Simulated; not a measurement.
# Ge₂H₃ (doublet): wB97M-V, B2PLYP, RPA-PBE over a scan of the distance Ge1–Ge2, cc-pVTZ

Aim: run Ge₂H₃ (doublet) with these functionals over a scan of the distance Ge1–Ge2, and hold them against the top wave-function level at the same points.

Computed with an electronic-structure code, Gaussian basis. Level: cc-pVTZ, all electrons in the functionals, frozen cores in the correlation of double hybrids and RPA.

To be run: wB97M-V, B2PLYP, RPA-PBE, at 2.257 Å; 2.489 Å; 2.719 Å; 3.481 Å; 4.697 Å; 6.628 Å.

3 further runs of the same task are left out: 1 for a known fault of the program, 2 that didn't finish. Runs told in other sessions of the task aren't counted.

## 1. The geometry

The geometry derives from a PBE0/def2-TZVP stationary point (not a proven minimum). One bond is set to the value named and the two fragments are kept rigid. No spin-orbit coupling is included. The filled d shell of Ge may be among the frozen orbitals whatever the setting's name suggests.

5 atoms, charge 0, spin multiplicity 2.

Atoms are counted from 1 here; the program's logs count them from 0.

Bond lengths: Ge1–Ge2 2.489 Å, Ge1–H3 1.550 Å, Ge1–H4 1.544 Å, Ge1–H5 1.544 Å. Angles: Ge2–Ge1–H3 104.2°, Ge2–Ge1–H4 115.6°, Ge2–Ge1–H5 115.6°, H3–Ge1–H4 106.7°, H3–Ge1–H5 106.7°, H4–Ge1–H5 107.3°.

As a file:

```xyz
5

Ge   -0.0020    0.0000    1.2075
Ge   -0.0014    0.0000   -1.2815
H     1.5002    0.0000    1.5882
H    -0.6286    1.2435    1.8741
H    -0.6287   -1.2435    1.8741
```

No dispersion term is added; wB97M-V holds VV10 nonlocal correlation.

The geometry shown and the zero of energy belong to the point 2.489 Å. The yardstick, UCCSDT(Q), and other wave-function levels (R restricted, U unrestricted, valence and pair active spaces) come from earlier runs.

## 2. wB97M-V, 2.257 Å

Input file in.yaml:

```yaml
crystal:
  periodic: [false, false, false]
  atoms:
    - {symbol: Ge, position_ang: [-0.001962, 0.000000, 1.093842]}
    - {symbol: Ge, position_ang: [-0.001410, 0.000000, -1.163158]}
    - {symbol: H, position_ang: [1.500260, -0.000013, 1.474500]}
    - {symbol: H, position_ang: [-0.628620, 1.243483, 1.760487]}
    - {symbol: H, position_ang: [-0.628643, -1.243469, 1.760488]}
basis:
  gaussian: {orbitals: cc-pVTZ}
magnetization: {spin_polarized: true, initial_magnetization: 1}
hamiltonian: {xc: {name: wB97M-V}}
output: {forces: true, orbitals: {seedname: orbitals}}
```

Started as:

```console
$ dft run in.yaml --threads 2 --pin off --events-out ev --progress --plain --max-ram 16896MiB --backend cuda --devices 0, --max-vram 18GiB
```

What it wrote (excerpt; [...] marks lines left out):

```text
Functional definition: wB97M-V
  name "wB97M-V"
  cite "Mardirossian & Head-Gordon, J. Chem. Phys. 144, 214110 (2016) doi:10.1063/1.4952647"
  cite "Becke, J. Chem. Phys. 107, 8554 (1997) doi:10.1063/1.475007"
  cite "Vydrov & Van Voorhis, J. Chem. Phys. 133, 244103 (2010) doi:10.1063/1.3521275"
  # Of w^i u^j: cxij and so on, Table III.
[...]
  gx(w, u) = 1 - cx + cx01*u + cx10*w
  gss(w, u) = css00 + css04*u^4 + css10*w + css20*w^2 + css43*w^4*u^3
  gos(w, u) = cos00 + cos10*w + (cos20 + cos21*u)*w^2 + (cos60 + cos61*u)*w^6
[...]
      + integral(e_c_pw_mod_opposite_spin*gos(b97_w_opposite, b97_u_opposite)) + vv10(b, c)
994 factors; their error is unknown
202 factors; integrals over basis functions are off by at most 6.7e-5 eV
[...]
mean field -113078.94299939 eV, -4155.5745075672 hartree, gradient 8.5e-6 eV, S^2 0.752871; 3 other end points of the search recorded, 0 dependent functions left out
[...]
reference -113078.94304202 eV, -4155.5745091339 hartree; 34, 33 occupied and 94, 95 virtual orbitals, 994 factors
Total energy: -113078.94304202 eV, -4155.5745091339 hartree
Atom 0 at    -0.001962     0.000000     1.093842 Å, force    -0.093314     0.000002     2.727545 eV/Å
Atom 1 at    -0.001410     0.000000    -1.163158 Å, force     0.073747    -0.000002    -2.723990 eV/Å
Atom 2 at     1.500260    -0.000013     1.474500 Å, force    -0.113755     0.000001    -0.057116 eV/Å
Atom 3 at    -0.628620     1.243483     1.760487 Å, force     0.066660    -0.117357     0.026781 eV/Å
Atom 4 at    -0.628643    -1.243469     1.760488 Å, force     0.066662     0.117356     0.026781 eV/Å
Dipole moment:    -0.034749     0.000000    -0.037907 e Å
```

Wall time 7.5 s (1 × H100 (card shared with other runs) with 2 threads of AMD EPYC 7R13, shared host); peak host memory 0.95 GiB.

From the report: ⟨S²⟩ of the determinant 0.753 (pure doublet: 0.75).

## 3. wB97M-V, 2.489 Å

Input file in.yaml:

```yaml
crystal:
  periodic: [false, false, false]
  atoms:
    - {symbol: Ge, position_ang: [-0.001989, 0.000001, 1.207499]}
    - {symbol: Ge, position_ang: [-0.001381, -0.000001, -1.281547]}
    - {symbol: H, position_ang: [1.500233, -0.000013, 1.588157]}
    - {symbol: H, position_ang: [-0.628647, 1.243483, 1.874144]}
    - {symbol: H, position_ang: [-0.628670, -1.243469, 1.874145]}
basis:
  gaussian: {orbitals: cc-pVTZ}
magnetization: {spin_polarized: true, initial_magnetization: 1}
hamiltonian: {xc: {name: wB97M-V}}
output: {orbitals: {seedname: orbitals}}
```

Same command.

What it wrote (excerpt; [...] marks lines left out):

```text
Functional definition: wB97M-V
  name "wB97M-V"
  cite "Mardirossian & Head-Gordon, J. Chem. Phys. 144, 214110 (2016) doi:10.1063/1.4952647"
  cite "Becke, J. Chem. Phys. 107, 8554 (1997) doi:10.1063/1.475007"
  cite "Vydrov & Van Voorhis, J. Chem. Phys. 133, 244103 (2010) doi:10.1063/1.3521275"
  # Of w^i u^j: cxij and so on, Table III.
[...]
  gx(w, u) = 1 - cx + cx01*u + cx10*w
  gss(w, u) = css00 + css04*u^4 + css10*w + css20*w^2 + css43*w^4*u^3
  gos(w, u) = cos00 + cos10*w + (cos20 + cos21*u)*w^2 + (cos60 + cos61*u)*w^6
[...]
      + integral(e_c_pw_mod_opposite_spin*gos(b97_w_opposite, b97_u_opposite)) + vv10(b, c)
994 factors; their error is unknown
203 factors; integrals over basis functions are off by at most 7.8e-5 eV
[...]
mean field -113079.20708291 eV, -4155.5842124576 hartree, gradient 9.3e-6 eV, S^2 0.752789; 3 other end points of the search recorded, 0 dependent functions left out
reference -113079.20712629 eV, -4155.5842140518 hartree; 34, 33 occupied and 94, 95 virtual orbitals, 994 factors
Total energy: -113079.20712629 eV, -4155.5842140518 hartree
```

Wall time 8 s (1 × H100 (card shared with other runs) with 2 threads of AMD EPYC 7R13, shared host); peak host memory 0.95 GiB.

From the report: ⟨S²⟩ of the determinant 0.753 (pure doublet: 0.75).

## 4. wB97M-V, 2.719 Å

Input file in.yaml:

```yaml
crystal:
  periodic: [false, false, false]
  atoms:
    - {symbol: Ge, position_ang: [-0.002017, 0.000001, 1.320132]}
    - {symbol: Ge, position_ang: [-0.001353, -0.000001, -1.398868]}
    - {symbol: H, position_ang: [1.500205, -0.000013, 1.700790]}
    - {symbol: H, position_ang: [-0.628675, 1.243483, 1.986777]}
    - {symbol: H, position_ang: [-0.628698, -1.243469, 1.986778]}
basis:
  gaussian: {orbitals: cc-pVTZ}
magnetization: {spin_polarized: true, initial_magnetization: 1}
hamiltonian: {xc: {name: wB97M-V}}
output: {forces: true, orbitals: {seedname: orbitals}}
```

Same command.

What it wrote (excerpt; [...] marks lines left out):

```text
Functional definition: wB97M-V
  name "wB97M-V"
  cite "Mardirossian & Head-Gordon, J. Chem. Phys. 144, 214110 (2016) doi:10.1063/1.4952647"
  cite "Becke, J. Chem. Phys. 107, 8554 (1997) doi:10.1063/1.475007"
  cite "Vydrov & Van Voorhis, J. Chem. Phys. 133, 244103 (2010) doi:10.1063/1.3521275"
  # Of w^i u^j: cxij and so on, Table III.
[...]
  gx(w, u) = 1 - cx + cx01*u + cx10*w
  gss(w, u) = css00 + css04*u^4 + css10*w + css20*w^2 + css43*w^4*u^3
  gos(w, u) = cos00 + cos10*w + (cos20 + cos21*u)*w^2 + (cos60 + cos61*u)*w^6
[...]
      + integral(e_c_pw_mod_opposite_spin*gos(b97_w_opposite, b97_u_opposite)) + vv10(b, c)
994 factors; their error is unknown
203 factors; integrals over basis functions are off by at most 8.7e-5 eV
[...]
mean field -113079.02688555 eV, -4155.5775903266 hartree, gradient 4.8e-8 eV, S^2 0.753276; 3 other end points of the search recorded, 0 dependent functions left out
[...]
reference -113079.02692966 eV, -4155.5775919478 hartree; 34, 33 occupied and 94, 95 virtual orbitals, 994 factors
Total energy: -113079.02692966 eV, -4155.5775919478 hartree
Atom 0 at    -0.002017     0.000001     1.320132 Å, force     0.126579    -0.000002    -1.026846 eV/Å
Atom 1 at    -0.001353    -0.000001    -1.398868 Å, force    -0.046228     0.000001     1.315279 eV/Å
Atom 2 at     1.500205    -0.000013     1.700790 Å, force    -0.165170     0.000002    -0.029246 eV/Å
Atom 3 at    -0.628675     1.243483     1.986777 Å, force     0.042409    -0.114596    -0.129594 eV/Å
Atom 4 at    -0.628698    -1.243469     1.986778 Å, force     0.042411     0.114595    -0.129594 eV/Å
Dipole moment:    -0.030403     0.000000    -0.262111 e Å
```

It took 18 s on 1 × H100 (card shared with other runs) with 2 threads of AMD EPYC 7R13, shared host; peak host memory 0.95 GiB.

From the report: ⟨S²⟩ of the determinant 0.753 (pure doublet: 0.75).

From 2.489 Å: +0.180 eV.

## 5. wB97M-V, 3.481 Å

Input file in.yaml:

```yaml
crystal:
  periodic: [false, false, false]
  atoms:
    - {symbol: Ge, position_ang: [-0.002108, 0.000001, 1.693363]}
    - {symbol: Ge, position_ang: [-0.001258, -0.000001, -1.787636]}
    - {symbol: H, position_ang: [1.500114, -0.000013, 2.074021]}
    - {symbol: H, position_ang: [-0.628766, 1.243483, 2.360008]}
    - {symbol: H, position_ang: [-0.628789, -1.243469, 2.360009]}
basis:
  gaussian: {orbitals: cc-pVTZ}
magnetization: {spin_polarized: true, initial_magnetization: 1}
hamiltonian: {xc: {name: wB97M-V}}
output: {orbitals: {seedname: orbitals}}
```

The command is unchanged.

What it wrote (excerpt; [...] marks lines left out):

```text
Functional definition: wB97M-V
  name "wB97M-V"
  cite "Mardirossian & Head-Gordon, J. Chem. Phys. 144, 214110 (2016) doi:10.1063/1.4952647"
  cite "Becke, J. Chem. Phys. 107, 8554 (1997) doi:10.1063/1.475007"
  cite "Vydrov & Van Voorhis, J. Chem. Phys. 133, 244103 (2010) doi:10.1063/1.3521275"
  # Of w^i u^j: cxij and so on, Table III.
[...]
  gx(w, u) = 1 - cx + cx01*u + cx10*w
  gss(w, u) = css00 + css04*u^4 + css10*w + css20*w^2 + css43*w^4*u^3
  gos(w, u) = cos00 + cos10*w + (cos20 + cos21*u)*w^2 + (cos60 + cos61*u)*w^6
[...]
      + integral(e_c_pw_mod_opposite_spin*gos(b97_w_opposite, b97_u_opposite)) + vv10(b, c)
994 factors; their error is unknown
205 factors; integrals over basis functions are off by at most 1.0e-4 eV
[...]
mean field -113077.69095720 eV, -4155.5284958653 hartree, gradient 6.7e-6 eV, S^2 0.986706; 5 other end points of the search recorded, 0 dependent functions left out
reference -113077.69100349 eV, -4155.5284975665 hartree; 34, 33 occupied and 94, 95 virtual orbitals, 994 factors
Total energy: -113077.69100349 eV, -4155.5284975665 hartree
```

Wall time 7 s (1 × H100 (card shared with other runs) with 2 threads of AMD EPYC 7R13, shared host); peak host memory 0.94 GiB.

From the report: ⟨S²⟩ of the determinant 0.987 (pure doublet: 0.75).

From 2.489 Å: +1.516 eV.

## 6. wB97M-V, 4.697 Å

Input file in.yaml:

```yaml
crystal:
  periodic: [false, false, false]
  atoms:
    - {symbol: Ge, position_ang: [-0.050006, 0.000000, 0.596610]}
    - {symbol: Ge, position_ang: [-0.048859, 0.000000, -4.100390]}
    - {symbol: H, position_ang: [1.452216, -0.000013, 0.977268]}
    - {symbol: H, position_ang: [-0.676664, 1.243482, 1.263255]}
    - {symbol: H, position_ang: [-0.676687, -1.243470, 1.263256]}
basis:
  gaussian: {orbitals: cc-pVTZ}
magnetization: {spin_polarized: true, initial_magnetization: 1}
hamiltonian: {xc: {name: wB97M-V}}
output: {orbitals: {seedname: orbitals}}
```

Same command.

What it wrote (excerpt; [...] marks lines left out):

```text
Functional definition: wB97M-V
  name "wB97M-V"
  cite "Mardirossian & Head-Gordon, J. Chem. Phys. 144, 214110 (2016) doi:10.1063/1.4952647"
  cite "Becke, J. Chem. Phys. 107, 8554 (1997) doi:10.1063/1.475007"
  cite "Vydrov & Van Voorhis, J. Chem. Phys. 133, 244103 (2010) doi:10.1063/1.3521275"
  # Of w^i u^j: cxij and so on, Table III.
[...]
  gx(w, u) = 1 - cx + cx01*u + cx10*w
  gss(w, u) = css00 + css04*u^4 + css10*w + css20*w^2 + css43*w^4*u^3
  gos(w, u) = cos00 + cos10*w + (cos20 + cos21*u)*w^2 + (cos60 + cos61*u)*w^6
[...]
      + integral(e_c_pw_mod_opposite_spin*gos(b97_w_opposite, b97_u_opposite)) + vv10(b, c)
994 factors; their error is unknown
205 factors; integrals over basis functions are off by at most 1.1e-4 eV
[...]
mean field -113076.99912041 eV, -4155.5030713322 hartree, gradient 7.7e-6 eV, S^2 1.692362; 10 other end points of the search recorded, 0 dependent functions left out
reference -113076.99916995 eV, -4155.5030731529 hartree; 34, 33 occupied and 94, 95 virtual orbitals, 994 factors
Total energy: -113076.99916995 eV, -4155.5030731529 hartree
```

Run time: 13 s. Hardware: 1 × H100 (card shared with other runs) with 2 threads of AMD EPYC 7R13, shared host; peak host memory 0.95 GiB.

From the report: ⟨S²⟩ of the determinant 1.692 (pure doublet: 0.75). The determinant of wB97M-V (⟨S²⟩ 1.69) is far from a pure spin state, so its energy mixes those of several spin states; that is harmless only where they are near-degenerate.

From 2.489 Å: +2.208 eV.

## 7. wB97M-V, 6.628 Å

Input file in.yaml:

```yaml
crystal:
  periodic: [false, false, false]
  atoms:
    - {symbol: Ge, position_ang: [-0.050100, 0.000000, 0.982810]}
    - {symbol: Ge, position_ang: [-0.048481, 0.000000, -5.645190]}
    - {symbol: H, position_ang: [1.452122, -0.000013, 1.363468]}
    - {symbol: H, position_ang: [-0.676758, 1.243482, 1.649455]}
    - {symbol: H, position_ang: [-0.676781, -1.243470, 1.649456]}
basis:
  gaussian: {orbitals: cc-pVTZ}
magnetization: {spin_polarized: true, initial_magnetization: 1}
hamiltonian: {xc: {name: wB97M-V}}
output: {orbitals: {seedname: orbitals}}
```

Launched as before.

What it wrote (excerpt; [...] marks lines left out):

```text
Functional definition: wB97M-V
  name "wB97M-V"
  cite "Mardirossian & Head-Gordon, J. Chem. Phys. 144, 214110 (2016) doi:10.1063/1.4952647"
  cite "Becke, J. Chem. Phys. 107, 8554 (1997) doi:10.1063/1.475007"
  cite "Vydrov & Van Voorhis, J. Chem. Phys. 133, 244103 (2010) doi:10.1063/1.3521275"
  # Of w^i u^j: cxij and so on, Table III.
[...]
  gx(w, u) = 1 - cx + cx01*u + cx10*w
  gss(w, u) = css00 + css04*u^4 + css10*w + css20*w^2 + css43*w^4*u^3
  gos(w, u) = cos00 + cos10*w + (cos20 + cos21*u)*w^2 + (cos60 + cos61*u)*w^6
[...]
      + integral(e_c_pw_mod_opposite_spin*gos(b97_w_opposite, b97_u_opposite)) + vv10(b, c)
788 factors; integrals over basis functions are off by at most 9.6e-4 eV
205 factors; integrals over basis functions are off by at most 1.1e-4 eV
[...]
mean field -113076.91688186 eV, -4155.5000491213 hartree, gradient 1.4e-6 eV, S^2 1.753144; 9 other end points of the search recorded, 0 dependent functions left out
reference -113076.91693604 eV, -4155.5000511123 hartree; 34, 33 occupied and 94, 95 virtual orbitals, 788 factors
Total energy: -113076.91693604 eV, -4155.5000511123 hartree
```

Run time: 19 s. Hardware: 1 × H100 (card shared with other runs) with 2 threads of AMD EPYC 7R13, shared host; peak host memory 0.92 GiB.

From the report: ⟨S²⟩ of the determinant 1.753 (pure doublet: 0.75). The determinant of wB97M-V (⟨S²⟩ 1.75) is far from a pure spin state, so its energy mixes those of several spin states; that is harmless only where they are near-degenerate.

From 2.489 Å: +2.290 eV.

## 8. B2PLYP, 2.257 Å

Input file in.yaml:

```yaml
crystal:
  periodic: [false, false, false]
  atoms:
    - {symbol: Ge, position_ang: [-0.001962, 0.000000, 1.093842]}
    - {symbol: Ge, position_ang: [-0.001410, 0.000000, -1.163158]}
    - {symbol: H, position_ang: [1.500260, -0.000013, 1.474500]}
    - {symbol: H, position_ang: [-0.628620, 1.243483, 1.760487]}
    - {symbol: H, position_ang: [-0.628643, -1.243469, 1.760488]}
basis:
  gaussian: {orbitals: cc-pVTZ}
magnetization: {spin_polarized: true, initial_magnetization: 1}
hamiltonian: {xc: {name: B2PLYP}}
correlation: {electrons: outside_noble_gas}
```

Launched as before.

What it wrote (excerpt; [...] marks lines left out):

```text
Functional definition: B2PLYP
  name "B2PLYP"
  cite "Grimme, J. Chem. Phys. 124, 034108 (2006) doi:10.1063/1.2148954"
  cite "Becke, Phys. Rev. A 38, 3098 (1988) doi:10.1103/PhysRevA.38.3098"
  cite "Lee, Yang & Parr, Phys. Rev. B 37, 785 (1988) doi:10.1103/PhysRevB.37.785"
[...]
793 factors; integrals over basis functions are off by at most 1.0e-3 eV
[...]
mean field -113061.05298425 eV, -4154.9170616368 hartree, gradient 1.3e-7 eV, S^2 0.756021; 4 other end points of the search recorded, 0 dependent functions left out
28 core orbitals not correlated: weight in the atoms' cores, before any rotation towards them, 0.999 or more for the frozen orbitals, at most 0.000 for the correlated occupied ones
reference -113061.05312583 eV, -4154.9170668400 hartree; 6, 5 occupied and 94, 95 virtual orbitals, 793 factors
second order -6.60432239 eV of doubles, -0.00000000 eV of singles
Total energy: -113062.83629287 eV, -4154.9825970202 hartree
```

It took 10 s on 1 × H100 (card shared with other runs) with 2 threads of AMD EPYC 7R13, shared host; peak host memory 0.83 GiB.

From the report: ⟨S²⟩ of the determinant 0.756 (pure doublet: 0.75).

## 9. B2PLYP, 2.489 Å

Input file in.yaml:

```yaml
crystal:
  periodic: [false, false, false]
  atoms:
    - {symbol: Ge, position_ang: [-0.001989, 0.000001, 1.207499]}
    - {symbol: Ge, position_ang: [-0.001381, -0.000001, -1.281547]}
    - {symbol: H, position_ang: [1.500233, -0.000013, 1.588157]}
    - {symbol: H, position_ang: [-0.628647, 1.243483, 1.874144]}
    - {symbol: H, position_ang: [-0.628670, -1.243469, 1.874145]}
basis:
  gaussian: {orbitals: cc-pVTZ}
magnetization: {spin_polarized: true, initial_magnetization: 1}
hamiltonian: {xc: {name: B2PLYP}}
correlation: {electrons: outside_noble_gas}
```

The command is unchanged.

What it wrote (excerpt; [...] marks lines left out):

```text
Functional definition: B2PLYP
  name "B2PLYP"
  cite "Grimme, J. Chem. Phys. 124, 034108 (2006) doi:10.1063/1.2148954"
  cite "Becke, Phys. Rev. A 38, 3098 (1988) doi:10.1103/PhysRevA.38.3098"
  cite "Lee, Yang & Parr, Phys. Rev. B 37, 785 (1988) doi:10.1103/PhysRevB.37.785"
[...]
793 factors; integrals over basis functions are off by at most 9.4e-4 eV
[...]
mean field -113061.40111041 eV, -4154.9298550375 hartree, gradient 2.4e-8 eV, S^2 0.755562; 4 other end points of the search recorded, 0 dependent functions left out
28 core orbitals not correlated: weight in the atoms' cores, before any rotation towards them, 0.999 or more for the frozen orbitals, at most 0.000 for the correlated occupied ones
reference -113061.40125434 eV, -4154.9298603266 hartree; 6, 5 occupied and 94, 95 virtual orbitals, 793 factors
second order -6.55972756 eV of doubles, -0.00000000 eV of singles
Total energy: -113063.17238078 eV, -4154.9949480228 hartree
```

Wall time 6.5 s (1 × H100 (card shared with other runs) with 2 threads of AMD EPYC 7R13, shared host); peak host memory 0.83 GiB.

From the report: ⟨S²⟩ of the determinant 0.756 (pure doublet: 0.75).

## 10. B2PLYP, 2.719 Å

Input file in.yaml:

```yaml
crystal:
  periodic: [false, false, false]
  atoms:
    - {symbol: Ge, position_ang: [-0.002017, 0.000001, 1.320132]}
    - {symbol: Ge, position_ang: [-0.001353, -0.000001, -1.398868]}
    - {symbol: H, position_ang: [1.500205, -0.000013, 1.700790]}
    - {symbol: H, position_ang: [-0.628675, 1.243483, 1.986777]}
    - {symbol: H, position_ang: [-0.628698, -1.243469, 1.986778]}
basis:
  gaussian: {orbitals: cc-pVTZ}
magnetization: {spin_polarized: true, initial_magnetization: 1}
hamiltonian: {xc: {name: B2PLYP}}
correlation: {electrons: outside_noble_gas}
```

Launched as before.

What it wrote (excerpt; [...] marks lines left out):

```text
Functional definition: B2PLYP
  name "B2PLYP"
  cite "Grimme, J. Chem. Phys. 124, 034108 (2006) doi:10.1063/1.2148954"
  cite "Becke, Phys. Rev. A 38, 3098 (1988) doi:10.1103/PhysRevA.38.3098"
  cite "Lee, Yang & Parr, Phys. Rev. B 37, 785 (1988) doi:10.1103/PhysRevB.37.785"
[...]
794 factors; integrals over basis functions are off by at most 1.0e-3 eV
[...]
mean field -113061.28108138 eV, -4154.9254440518 hartree, gradient 2.1e-8 eV, S^2 0.755915; 4 other end points of the search recorded, 0 dependent functions left out
28 core orbitals not correlated: weight in the atoms' cores, before any rotation towards them, 0.999 or more for the frozen orbitals, at most 0.001 for the correlated occupied ones
reference -113061.28122785 eV, -4154.9254494347 hartree; 6, 5 occupied and 94, 95 virtual orbitals, 794 factors
second order -6.55275806 eV of doubles, -0.00000000 eV of singles
Total energy: -113063.05047253 eV, -4154.9904679774 hartree
```

Run time: 11 s. Hardware: 1 × H100 (card shared with other runs) with 2 threads of AMD EPYC 7R13, shared host; peak host memory 0.83 GiB.

From the report: ⟨S²⟩ of the determinant 0.756 (pure doublet: 0.75).

From 2.489 Å: +0.122 eV.

## 11. B2PLYP, 3.481 Å

Input file in.yaml:

```yaml
crystal:
  periodic: [false, false, false]
  atoms:
    - {symbol: Ge, position_ang: [-0.002108, 0.000001, 1.693363]}
    - {symbol: Ge, position_ang: [-0.001258, -0.000001, -1.787636]}
    - {symbol: H, position_ang: [1.500114, -0.000013, 2.074021]}
    - {symbol: H, position_ang: [-0.628766, 1.243483, 2.360008]}
    - {symbol: H, position_ang: [-0.628789, -1.243469, 2.360009]}
basis:
  gaussian: {orbitals: cc-pVTZ}
magnetization: {spin_polarized: true, initial_magnetization: 1}
hamiltonian: {xc: {name: B2PLYP}}
correlation: {electrons: outside_noble_gas}
```

The command is unchanged.

What it wrote (excerpt; [...] marks lines left out):

```text
Functional definition: B2PLYP
  name "B2PLYP"
  cite "Grimme, J. Chem. Phys. 124, 034108 (2006) doi:10.1063/1.2148954"
  cite "Becke, Phys. Rev. A 38, 3098 (1988) doi:10.1103/PhysRevA.38.3098"
  cite "Lee, Yang & Parr, Phys. Rev. B 37, 785 (1988) doi:10.1103/PhysRevB.37.785"
[...]
788 factors; integrals over basis functions are off by at most 9.2e-4 eV
[...]
mean field -113060.08818675 eV, -4154.8816059830 hartree, gradient 1.2e-9 eV, S^2 1.046331; 9 other end points of the search recorded, 0 dependent functions left out
28 core orbitals not correlated: weight in the atoms' cores, before any rotation towards them, 0.999 or more for the frozen orbitals, at most 0.001 for the correlated occupied ones
reference -113060.08834219 eV, -4154.8816116950 hartree; 6, 5 occupied and 94, 95 virtual orbitals, 788 factors
second order -6.29822033 eV of doubles, -0.00000000 eV of singles
Total energy: -113061.78886167 eV, -4154.9441046335 hartree
```

Wall time 8.5 s (1 × H100 (card shared with other runs) with 2 threads of AMD EPYC 7R13, shared host); peak host memory 0.82 GiB.

From the report: ⟨S²⟩ of the determinant 1.046 (pure doublet: 0.75).

From 2.489 Å: +1.384 eV.

(Part 1 of 2 ends here.)
